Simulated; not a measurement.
# Ge₂H₄ (singlet): correlated methods under varied settings at distance Ge1–Ge2 = 1.810 Å

What do other methods and options give for Ge₂H₄ (singlet) at this geometry, and how long do they take?

Program: an electronic-structure code, Gaussian basis. Level of theory: the settings change from run to run. These are calculated values, not measurements.

22 further runs of the same task are left out: 2 for a known fault of the program, 3 for a mislabelled method, 13 that didn't finish, 4 set aside as unsound or not needed.

## (1) What is computed

The geometry derives from a PBE0/def2-TZVP stationary point (not a proven minimum). One bond is set to the value named and the two fragments are kept rigid. No spin-orbit coupling is included. The filled d shell of Ge may be among the frozen orbitals whatever the setting's name suggests; the logs give the count.

6 atoms, charge 0, spin multiplicity 1.

Atoms are counted from 1 here; the program's logs count them from 0.

Bond lengths: Ge1–Ge2 1.810 Å, Ge1–H3 1.539 Å, Ge1–H4 1.539 Å, Ge2–H5 1.539 Å, Ge2–H6 1.539 Å. Angles: Ge2–Ge1–H3 116.8°, Ge2–Ge1–H4 116.8°, H3–Ge1–H4 109.5°, Ge1–Ge2–H5 116.8°, Ge1–Ge2–H6 116.8°, H5–Ge2–H6 109.5°.

## (2) CCSD on RHF/cc-pVDZ

in.yaml

```yaml
crystal:
  periodic: [false, false, false]
  atoms:
    - {symbol: Ge, position_ang: [-0.038755, 0.000000, 0.904170]}
    - {symbol: Ge, position_ang: [0.038755, 0.000000, -0.904170]}
    - {symbol: H, position_ang: [0.485364, -1.257455, 1.620943]}
    - {symbol: H, position_ang: [0.485364, 1.257455, 1.620943]}
    - {symbol: H, position_ang: [-0.485364, -1.257455, -1.620943]}
    - {symbol: H, position_ang: [-0.485364, 1.257455, -1.620943]}
basis:
  gaussian: {orbitals: cc-pVDZ}
magnetization: {spin_polarized: false}
correlation: {method: ccsd, electrons: outside_noble_gas}
```

Command:

```
$ dft run in.yaml --threads 1 --pin off --events-out ev --progress --plain --max-ram 2393MiB
```

Log:

```text
Functional definition: HF
  name "HF"
  cite "Fock, Z. Phys. 61, 126 (1930) doi:10.1007/BF01340294"
  parent pbe
  exchange = exact_x
  correlation = 0
830 factors; integrals over basis functions are off by at most 7.4e-4 eV
mean field evaluation 1: about -113003.2374 eV, gradient 1.1e1 eV
mean field evaluation 2: about -113003.2469 eV, gradient 1.1e1 eV
mean field evaluation 4: about -113003.9047 eV, gradient 4.0e-1 eV
mean field evaluation 8: about -113003.9042 eV, gradient 1.4e-6 eV
mean field evaluation 16: about -113003.9040 eV, gradient 1.3e-1 eV
mean field -113003.90415796 eV, -4152.8168810078 hartree, gradient 1.7e-6 eV, S^2 0.000000; 0 other end points of the search recorded, 0 dependent functions left out
28 core orbitals not correlated: weight in the atoms' cores, before any rotation towards them, 0.997 or more for the frozen orbitals, at most 0.002 for the correlated occupied ones
reference -113003.90415796 eV, -4152.8168810078 hartree; 6, 6 occupied and 40, 40 virtual orbitals, 830 factors
second order -5.11782342 eV of doubles, -0.00000000 eV of singles
cycle   1  -5.87149424 eV  change   -7.5e-1 eV  update   7.3e-2
cycle   2  -6.16439961 eV  change   -2.9e-1 eV  update   2.7e-2
cycle   3  -6.18368653 eV  change   -1.9e-2 eV  update   7.8e-3
cycle   4  -6.18173345 eV  change    2.0e-3 eV  update   2.7e-3
cycle   5  -6.18104395 eV  change    6.9e-4 eV  update   7.1e-4
cycle   6  -6.18097063 eV  change    7.3e-5 eV  update   2.2e-4
cycle   7  -6.18100084 eV  change   -3.0e-5 eV  update   6.8e-5
cycle   8  -6.18101306 eV  change   -1.2e-5 eV  update   2.0e-5
cycle   9  -6.18100773 eV  change    5.3e-6 eV  update   5.9e-6
Total energy: -113010.08516569 eV, -4153.0440288521 hartree
```

Run time: 2.2 s. Hardware: 1 thread of Arm Neoverse V1, shared host.

From the report: correlation -6.1810 eV; T1 0.013; largest double amplitude 0.13.

## (3) BCCD/6-31G

Edit in.yaml of step 2 so:

```diff
@@ -10,4 +10,5 @@
 basis:
-  gaussian: {orbitals: cc-pVDZ}
+  gaussian: {orbitals: 6-31G}
 magnetization: {spin_polarized: false}
-correlation: {method: ccsd, electrons: outside_noble_gas}
+hamiltonian: {xc: {name: PBE0}}
+correlation: {method: bccd, electrons: valence}
```

Same command.

Log, shortened:

```text
Functional definition: PBE0
  name "PBE0"
  cite "Adamo & Barone, J. Chem. Phys. 110, 6158 (1999) doi:10.1063/1.478522"
  cite "Perdew, Burke & Ernzerhof, Phys. Rev. Lett. 77, 3865 (1996) doi:10.1103/PhysRevLett.77.3865"
  parent pbe
[...]
633 factors; integrals over basis functions are off by at most 3.7e-4 eV
[...]
mean field -113063.68728063 eV, -4155.0138702435 hartree, gradient 5.0e-7 eV, S^2 0.000000; 0 other end points of the search recorded, 0 dependent functions left out
18 core orbitals not correlated: weight in the atoms' cores, before any rotation towards them, 1.000 or more for the frozen orbitals, at most 0.000 for the correlated occupied ones
reference -112986.24800916 eV, -4152.1680295070 hartree; 16, 16 occupied and 32, 32 virtual orbitals, 633 factors
second order -12.06089581 eV of doubles, -0.27089591 eV of singles
cycle   1  -11.68258793 eV  change    6.4e-1 eV  update   8.0e-2
[...]
cycle   9  -12.17226403 eV  change   -1.5e-5 eV  update   6.1e-6
Total energy: -112998.42027319 eV, -4152.6153519596 hartree
```

Wall time 3.4 s (1 thread of Arm Neoverse V1, shared host).

From the report: correlation -12.1723 eV; largest double amplitude 0.15.

## (4) CISD/STO-3G

Edit in.yaml of step 3 so:

```diff
@@ -10,5 +10,4 @@
 basis:
-  gaussian: {orbitals: 6-31G}
-magnetization: {spin_polarized: false}
-hamiltonian: {xc: {name: PBE0}}
-correlation: {method: bccd, electrons: valence}
+  gaussian: {orbitals: STO-3G}
+hamiltonian: {pseudopotentials: {relativity: scalar}}
+correlation: {active_space: {ras: {orbitals: [6, 0, 6], electrons: 12, max_holes: 2, max_particles: 2}, fixed_orbitals: true}}
```

Same command.

Log:

```text
Functional definition: HF
  name "HF"
  cite "Fock, Z. Phys. 61, 126 (1930) doi:10.1007/BF01340294"
  parent pbe
  exchange = exact_x
  correlation = 0
423 factors; integrals over basis functions are off by at most 4.5e-5 eV
mean field evaluation 1: about -112637.0247 eV, gradient 9.2e0 eV
mean field evaluation 2: about -112637.0331 eV, gradient 9.2e0 eV
mean field evaluation 4: about -112637.4800 eV, gradient 2.5e-1 eV
mean field evaluation 8: about -112637.4803 eV, gradient 6.9e-7 eV
mean field -112637.48025630 eV, -4139.3510509928 hartree, gradient 2.5e-6 eV, S^2 0.000000; 0 other end points of the search recorded, 0 dependent functions left out
reference -112637.48025630 eV, -4139.3510509928 hartree; 34, 34 occupied and 6, 6 virtual orbitals, 423 factors
state -112639.89106608 eV, -4139.4396466181 hartree
Total energy: -112639.89106608 eV, -4139.4396466181 hartree
Relativity: scalar
```

Run time: 0.36 s. Hardware: 1 thread of Arm Neoverse V1, shared host.

From the report: 471 determinants.

## (5) CCSD(T) on UHF/cc-pVDZ

Edit in.yaml of step 4 so:

```diff
@@ -10,4 +10,5 @@
 basis:
-  gaussian: {orbitals: STO-3G}
+  gaussian: {orbitals: cc-pVDZ}
+magnetization: {spin_polarized: true, initial_magnetization: 0}
 hamiltonian: {pseudopotentials: {relativity: scalar}}
-correlation: {active_space: {ras: {orbitals: [6, 0, 6], electrons: 12, max_holes: 2, max_particles: 2}, fixed_orbitals: true}}
+correlation: {method: ccsd_t, electrons: outside_noble_gas}
```

Same command.

Log, shortened:

```text
Functional definition: HF
  name "HF"
  cite "Fock, Z. Phys. 61, 126 (1930) doi:10.1007/BF01340294"
  parent pbe
[...]
832 factors; integrals over basis functions are off by at most 7.4e-4 eV
[...]
mean field -113935.59016465 eV, -4187.0557102342 hartree, gradient 9.7e-7 eV, S^2 0.000000; 2 other end points of the search recorded, 0 dependent functions left out
28 core orbitals not correlated: weight in the atoms' cores, before any rotation towards them, 0.997 or more for the frozen orbitals, at most 0.002 for the correlated occupied ones
reference -113935.59016465 eV, -4187.0557102342 hartree; 6, 6 occupied and 40, 40 virtual orbitals, 832 factors
second order -5.12697391 eV of doubles, -0.00000000 eV of singles
cycle   1  -5.87859467 eV  change   -7.5e-1 eV  update   7.3e-2
[...]
cycle   9  -6.18897460 eV  change    5.0e-6 eV  update   5.9e-6
perturbative correction -0.19390847 eV, -0.0071260048 hartree
Total energy: -113941.97304772 eV, -4187.2902768605 hartree
Relativity: scalar
```

Run time: 5.5 s. Hardware: 1 thread of Arm Neoverse V1, shared host.

From the report: ⟨S²⟩ of the determinant 0.000 (pure singlet: 0.00); correlation -6.3829 eV; T1 0.013; largest double amplitude 0.13.

## (6) CISD/def2-mTZVP

Edit in.yaml of step 5 so:

```diff
@@ -10,5 +10,5 @@
 basis:
-  gaussian: {orbitals: cc-pVDZ}
-magnetization: {spin_polarized: true, initial_magnetization: 0}
-hamiltonian: {pseudopotentials: {relativity: scalar}}
-correlation: {method: ccsd_t, electrons: outside_noble_gas}
+  gaussian: {orbitals: def2-mTZVP, fitting: {mean_field: def2-universal-jkfit}}
+correlation: {active_space: {ras: {orbitals: [6, 0, 50], electrons: 12, max_holes: 2, max_particles: 2}, fixed_orbitals: true}}
+accuracy: high
+output: {forces: true}
```

Same command.

Log, shortened:

```text
Functional definition: HF
  name "HF"
  cite "Fock, Z. Phys. 61, 126 (1930) doi:10.1007/BF01340294"
  parent pbe
[...]
604 factors; integrals over basis functions are off by at most 6.1e-1 eV
[...]
mean field -113005.35286354 eV, -4152.8701199559 hartree, gradient 5.9e-9 eV, S^2 0.000000; 0 other end points of the search recorded, 0 dependent functions left out
reference -113005.35286354 eV, -4152.8701199559 hartree; 34, 34 occupied and 50, 50 virtual orbitals, 604 factors
state -113010.47566825 eV, -4153.0583795564 hartree
[...]
Total energy: -113010.47566825 eV, -4153.0583795564 hartree
Atom 0 at    -0.038755     0.000000     0.904170 Å, force     0.278675    -0.000000    18.472816 eV/Å
Atom 1 at     0.038755     0.000000    -0.904170 Å, force    -0.278675    -0.000000   -18.472816 eV/Å
Atom 2 at     0.485364    -1.257455     1.620943 Å, force    -0.207795    -0.052242     0.303107 eV/Å
Atom 3 at     0.485364     1.257455     1.620943 Å, force    -0.207795     0.052242     0.303107 eV/Å
Atom 4 at    -0.485364    -1.257455    -1.620943 Å, force     0.207795    -0.052242    -0.303107 eV/Å
Atom 5 at    -0.485364     1.257455    -1.620943 Å, force     0.207795     0.052242    -0.303107 eV/Å
Dipole moment:    -0.000000     0.000000     0.000000 e Å
```

Run time: 6 s. Hardware: 1 thread of Arm Neoverse V1, shared host.

From the report: 32,087 determinants.

## (7) BCCD(T)/cc-pVDZ

Edit in.yaml of step 6 so:

```diff
@@ -10,5 +10,5 @@
 basis:
-  gaussian: {orbitals: def2-mTZVP, fitting: {mean_field: def2-universal-jkfit}}
-correlation: {active_space: {ras: {orbitals: [6, 0, 50], electrons: 12, max_holes: 2, max_particles: 2}, fixed_orbitals: true}}
-accuracy: high
-output: {forces: true}
+  gaussian: {orbitals: cc-pVDZ}
+magnetization: {spin_polarized: false}
+hamiltonian: {xc: {name: r2SCAN}}
+correlation: {method: bccd_t, electrons: outside_noble_gas, diis_vectors: 2}
```

The command is unchanged.

Log, shortened:

```text
Functional definition: r2SCAN
  name "r2SCAN"
  cite "Furness, Kaplan, Ning, Perdew & Sun, J. Phys. Chem. Lett. 11, 8208 (2020) doi:10.1021/acs.jpclett.0c02405"
  cite "Furness, Kaplan, Ning, Perdew & Sun, J. Phys. Chem. Lett. 11, 9248 (2020) doi:10.1021/acs.jpclett.0c03077"
  parent r2scan
[...]
830 factors; integrals over basis functions are off by at most 7.4e-4 eV
[...]
mean field -113094.97834138 eV, -4156.1637955161 hartree, gradient 4.8e-7 eV, S^2 0.000000; 0 other end points of the search recorded, 0 dependent functions left out
28 core orbitals not correlated: weight in the atoms' cores, before any rotation towards them, 0.996 or more for the frozen orbitals, at most 0.002 for the correlated occupied ones
reference -113003.07678055 eV, -4152.7864754487 hartree; 6, 6 occupied and 40, 40 virtual orbitals, 830 factors
second order -5.38827996 eV of doubles, -0.30991676 eV of singles
cycle   1  -6.29390137 eV  change   -6.0e-1 eV  update   6.4e-2
[...]
cycle  11  -6.55600756 eV  change    4.7e-6 eV  update   4.0e-6
perturbative correction -0.19918096 eV, -0.0073197653 hartree
Total energy: -113009.83196907 eV, -4153.0347240480 hartree
```

Run time: 6.5 s. Hardware: 1 thread of Arm Neoverse V1, shared host.

From the report: correlation -6.7552 eV; largest double amplitude 0.13.

## (8) All runs side by side

Where basis and cores are those of an earlier RCCSDT(Q)/cc-pVDZ run (-113010.3175 eV), and the state is the same kind, the miss against it is given.

```csv
level,correlated,functions,energy (eV),from RCCSDT(Q) (meV),time
CCSD on RHF/cc-pVDZ,outside noble gas,74,-113010.0852,232.4,2.2 s
BCCD/6-31G (on PBE0 orbitals),valence,66,-112998.4203,,3.4 s
CISD/STO-3G (relativity set),outside noble gas,40,-112639.8911,,0.36 s
CCSD(T) on UHF/cc-pVDZ (relativity set),outside noble gas,74,-113941.9730,,5.5 s
CISD/def2-mTZVP,outside noble gas,84,-113010.4757,,6 s
BCCD(T)/cc-pVDZ (on r2SCAN orbitals),outside noble gas,74,-113009.8320,485.6,6.5 s
```

## (9) Results

| quantity | value |
| --- | --- |
| runs | 6 |
| quickest | CISD/STO-3G (relativity set), 0.36 s |
| slowest | BCCD(T)/cc-pVDZ (on r2SCAN orbitals), 6.5 s |

In words: Total energies in different bases, with other cores or another treatment of relativity can't be set against each other. BCCD(T)/cc-pVDZ (on r2SCAN orbitals) took 18 times as long as CISD/STO-3G (relativity set); the jobs differ in more than the method. Among the correlated runs with a miss given, it spans +232 to +486 meV. Cores frozen from Kohn-Sham orbitals shift the total energy.
